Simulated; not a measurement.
Nudged elastic band run: HW₁₂C₁₂N

Input:

```yaml
crystal:
  lattice:
    - [5.79646, 0.0, 0.0]
    - [-2.89823, 5.019882, 0.0]
    - [0.0, 0.0, 20.0871]
  atoms:
    - { symbol: W, position: [0.0, 0.0, 0.0497832] }
    - { symbol: C, position: [0.3333333, 0.1666667, 0.1203469] }
    - { symbol: W, position: [-0.00104531, -0.00052163, 0.19247873] }
    - { symbol: C, position: [0.32675121, 0.16338512, 0.26213377] }
    - { symbol: W, position: [-0.00336307, -0.00167817, 0.34139435] }
    - { symbol: C, position: [0.33522546, 0.16762433, 0.39417599] }
    - { symbol: W, position: [0.0, 0.5, 0.0497832] }
    - { symbol: C, position: [0.3333333, 0.6666667, 0.1203469] }
    - { symbol: W, position: [8.52e-06, 0.5000065, 0.19084634] }
    - { symbol: C, position: [0.33363561, 0.66680736, 0.25812148] }
    - { symbol: W, position: [0.01018292, 0.5050935, 0.33058261] }
    - { symbol: C, position: [0.34940174, 0.67469838, 0.38934718] }
    - { symbol: W, position: [0.5, 0.0, 0.0497832] }
    - { symbol: C, position: [0.8333333, 0.1666667, 0.1203469] }
    - { symbol: W, position: [0.49975549, 0.00052781, 0.19153563] }
    - { symbol: C, position: [0.83464346, 0.165503, 0.26132557] }
    - { symbol: W, position: [0.49927909, 0.00376337, 0.3355754] }
    - { symbol: C, position: [0.82597545, 0.20147381, 0.40055787] }
    - { symbol: W, position: [0.5, 0.5, 0.0497832] }
    - { symbol: C, position: [0.8333333, 0.6666667, 0.1203469] }
    - { symbol: W, position: [0.49975751, 0.49923183, 0.1915313] }
    - { symbol: C, position: [0.83463681, 0.66914069, 0.26132482] }
    - { symbol: W, position: [0.49929433, 0.49552232, 0.33556852] }
    - { symbol: C, position: [0.82596706, 0.62452016, 0.40057166] }
    - { symbol: "N", position: [0.89105283, 0.44557376, 0.43384469] }
    - { symbol: H, position: [1.0509698, 0.5255371, 0.46606296] }
basis:
  ecutwfc: 420.0
kpoints:
  mp_grid: { grid: [3, 3, 1] }
hamiltonian:
  xc: pbe
  pseudopotentials: { kind: paw, paw: { folder: soft_1 } }
scf:
  occupations: { method: gaussian, width: 0.15 }
  lower_state_search: "off"
neb:
  images: 5
  f_tol: 0.05
  initial_path: idpp
  max_iterations: 23
  optimiser: lbfgs
  constraints: [{ sites: [0, 1, 6, 7, 12, 13, 18, 19] }]
  final_atoms:
    - { symbol: W, position: [0.0, 0.0, 0.04978319] }
    - { symbol: C, position: [0.33333333, 0.16666666, 0.12034689] }
    - { symbol: W, position: [-0.00108038, -0.00054019, 0.19254995] }
    - { symbol: C, position: [0.32591019, 0.16295508, 0.2639436] }
    - { symbol: W, position: [-0.00404719, -0.0020236, 0.33983925] }
    - { symbol: C, position: [0.33043944, 0.16521971, 0.40076255] }
    - { symbol: W, position: [-4.0e-08, 0.49999998, 0.04978319] }
    - { symbol: C, position: [0.33333329, 0.66666664, 0.12034689] }
    - { symbol: W, position: [0.00017742, 0.50008871, 0.19014204] }
    - { symbol: C, position: [0.33292756, 0.66646377, 0.25873381] }
    - { symbol: W, position: [0.00917211, 0.50458606, 0.3280896] }
    - { symbol: C, position: [0.34558821, 0.67279409, 0.39139116] }
    - { symbol: W, position: [0.5, 0.0, 0.04978319] }
    - { symbol: C, position: [0.83333333, 0.16666665, 0.12034689] }
    - { symbol: W, position: [0.49986792, 0.00070119, 0.19200179] }
    - { symbol: C, position: [0.83315471, 0.16443028, 0.26051179] }
    - { symbol: W, position: [0.49870684, 0.00208571, 0.33696953] }
    - { symbol: C, position: [0.83917358, 0.21089589, 0.40147244] }
    - { symbol: W, position: [0.49999998, 0.49999996, 0.04978319] }
    - { symbol: C, position: [0.83333331, 0.66666662, 0.12034689] }
    - { symbol: W, position: [0.4998679, 0.4991667, 0.19200179] }
    - { symbol: C, position: [0.83315469, 0.66872438, 0.26051179] }
    - { symbol: W, position: [0.49870682, 0.49662109, 0.33696953] }
    - { symbol: C, position: [0.83917357, 0.62827763, 0.40147244] }
    - { symbol: "N", position: [0.91382354, 0.45691174, 0.43030403] }
    - { symbol: H, position: [1.33979287, 1.1698964, 0.45499373] }
  order_check: false
```

Run as:

```bash
$ dft run input.yaml --threads 4 --pin off --max-ram 10240MiB --backend cpu --events-out ev --progress --plain --runs-dir out
```

Output, in part (warnings, iteration lines):

```
NEB end point (image 0): max|allowed force component| = 8.525e-3 eV/Å (the criterion of neb.relax_end_points is 1.000e-2)
NEB end point (image 6): max|allowed force component| = 1.708e-2 eV/Å (the criterion of neb.relax_end_points is 1.000e-2)
NEB iter   1: max|band force component| = 4.074e0 eV/Å  barrier→ = 3.5191 eV  barrier← = 4.2619 eV  Δτ_max = 0.0624 Å  (110 SCF iters)
NEB iter   2: max|band force component| = 3.059e0 eV/Å  barrier→ = 3.4634 eV  barrier← = 4.2062 eV  Δτ_max = 0.2000 Å  (48 SCF iters)
NEB iter   3: max|band force component| = 1.700e0 eV/Å  barrier→ = 3.3517 eV  barrier← = 4.0945 eV  Δτ_max = 0.1657 Å  (57 SCF iters)
NEB iter   4: max|band force component| = 4.852e0 eV/Å  barrier→ = 3.2395 eV  barrier← = 3.9823 eV  Δτ_max = 0.0735 Å  (56 SCF iters)
NEB iter   5: max|band force component| = 1.272e0 eV/Å  barrier→ = 3.2046 eV  barrier← = 3.9474 eV  Δτ_max = 0.0343 Å  (49 SCF iters)
NEB iter   6: max|band force component| = 1.265e0 eV/Å  barrier→ = 3.1617 eV  barrier← = 3.9045 eV  Δτ_max = 0.0894 Å  (47 SCF iters)
NEB iter   7: max|band force component| = 1.317e0 eV/Å  barrier→ = 3.0442 eV  barrier← = 3.7870 eV  Δτ_max = 0.0207 Å  (54 SCF iters)
NEB iter   8: max|band force component| = 1.328e0 eV/Å  barrier→ = 3.0157 eV  barrier← = 3.7585 eV  Δτ_max = 0.0195 Å  (46 SCF iters)
NEB iter   9: max|band force component| = 1.347e0 eV/Å  barrier→ = 2.9880 eV  barrier← = 3.7308 eV  Δτ_max = 0.0197 Å  (40 SCF iters)
NEB iter  10: max|band force component| = 1.366e0 eV/Å  barrier→ = 2.9598 eV  barrier← = 3.7026 eV  Δτ_max = 0.0200 Å  (41 SCF iters)
NEB iter  11: max|band force component| = 1.384e0 eV/Å  barrier→ = 2.9309 eV  barrier← = 3.6737 eV  Δτ_max = 0.0202 Å  (39 SCF iters)
NEB iter  12: max|band force component| = 1.399e0 eV/Å  barrier→ = 2.9012 eV  barrier← = 3.6440 eV  Δτ_max = 0.0204 Å  (39 SCF iters)
NEB iter  13: max|band force component| = 1.412e0 eV/Å  barrier→ = 2.8710 eV  barrier← = 3.6138 eV  Δτ_max = 0.0206 Å  (39 SCF iters)
NEB iter  14: max|band force component| = 1.422e0 eV/Å  barrier→ = 2.8403 eV  barrier← = 3.5831 eV  Δτ_max = 0.0207 Å  (38 SCF iters)
NEB iter  15: max|band force component| = 1.429e0 eV/Å  barrier→ = 2.8093 eV  barrier← = 3.5521 eV  Δτ_max = 0.0208 Å  (38 SCF iters)
NEB iter  16: max|band force component| = 1.432e0 eV/Å  barrier→ = 2.7781 eV  barrier← = 3.5209 eV  Δτ_max = 0.0208 Å  (37 SCF iters)
NEB iter  17: max|band force component| = 1.431e0 eV/Å  barrier→ = 2.7468 eV  barrier← = 3.4896 eV  Δτ_max = 0.2000 Å  (38 SCF iters)
NEB iter  18: max|band force component| = 1.215e0 eV/Å  barrier→ = 2.4668 eV  barrier← = 3.2096 eV  Δτ_max = 0.2000 Å  (52 SCF iters)
NEB iter  19: max|band force component| = 1.009e0 eV/Å  barrier→ = 2.2602 eV  barrier← = 3.0030 eV  Δτ_max = 0.2000 Å  (52 SCF iters)
NEB iter  20: max|band force component| = 1.164e0 eV/Å  barrier→ = 2.1365 eV  barrier← = 2.8793 eV  Δτ_max = 0.0207 Å  (53 SCF iters)
NEB iter  21: max|band force component| = 6.499e-1 eV/Å  barrier→ = 2.1178 eV  barrier← = 2.8606 eV  Δτ_max = 0.0198 Å  (43 SCF iters)
NEB iter  22: max|band force component| = 7.385e-1 eV/Å  barrier→ = 2.0860 eV  barrier← = 2.8288 eV  Δτ_max = 0.0112 Å  (43 SCF iters)
NEB iter  23: max|band force component| = 7.823e-1 eV/Å  barrier→ = 2.0701 eV  barrier← = 2.8129 eV  Δτ_max = 0.0119 Å  (39 SCF iters)
Error: NEB band did not converge after 23 iterations: max|band force component| = 7.82e-1 eV/Å (threshold 5.0e-2); raise `neb.max_iterations` in a new run, which can start from the last band evaluated (`neb.initial_path`, with `crystal.atoms` and `neb.final_atoms` set to its first and last images), …
```

It did not converge within its limit. The band didn't meet its force threshold, so its energies are provisional: the largest band force was still 0.78 eV/Å, and over the last iterations the top moved between 2.07 and 2.12 eV. Limits of this set-up: coarse k mesh, thin slab, slab without dipole correction.

Final band (atoms are numbered from 1 in the order of the input):

```csv
image,path coordinate (Å),energy (eV),N25–H26 (Å),C6–H26 (Å)
0,0.00,0.00,1.03,3.54
1,0.63,0.36,1.06,3.00
2,1.26,1.51,1.16,2.33
3,1.92,2.07,1.82,1.60
4,2.59,0.19,2.50,1.14
5,3.20,-0.54,3.12,1.09
6,3.79,-0.74,2.92,1.09
```

The run took 40 min on 4 threads of Arm Neoverse V2 (shared host), peak memory 3.9 GiB.
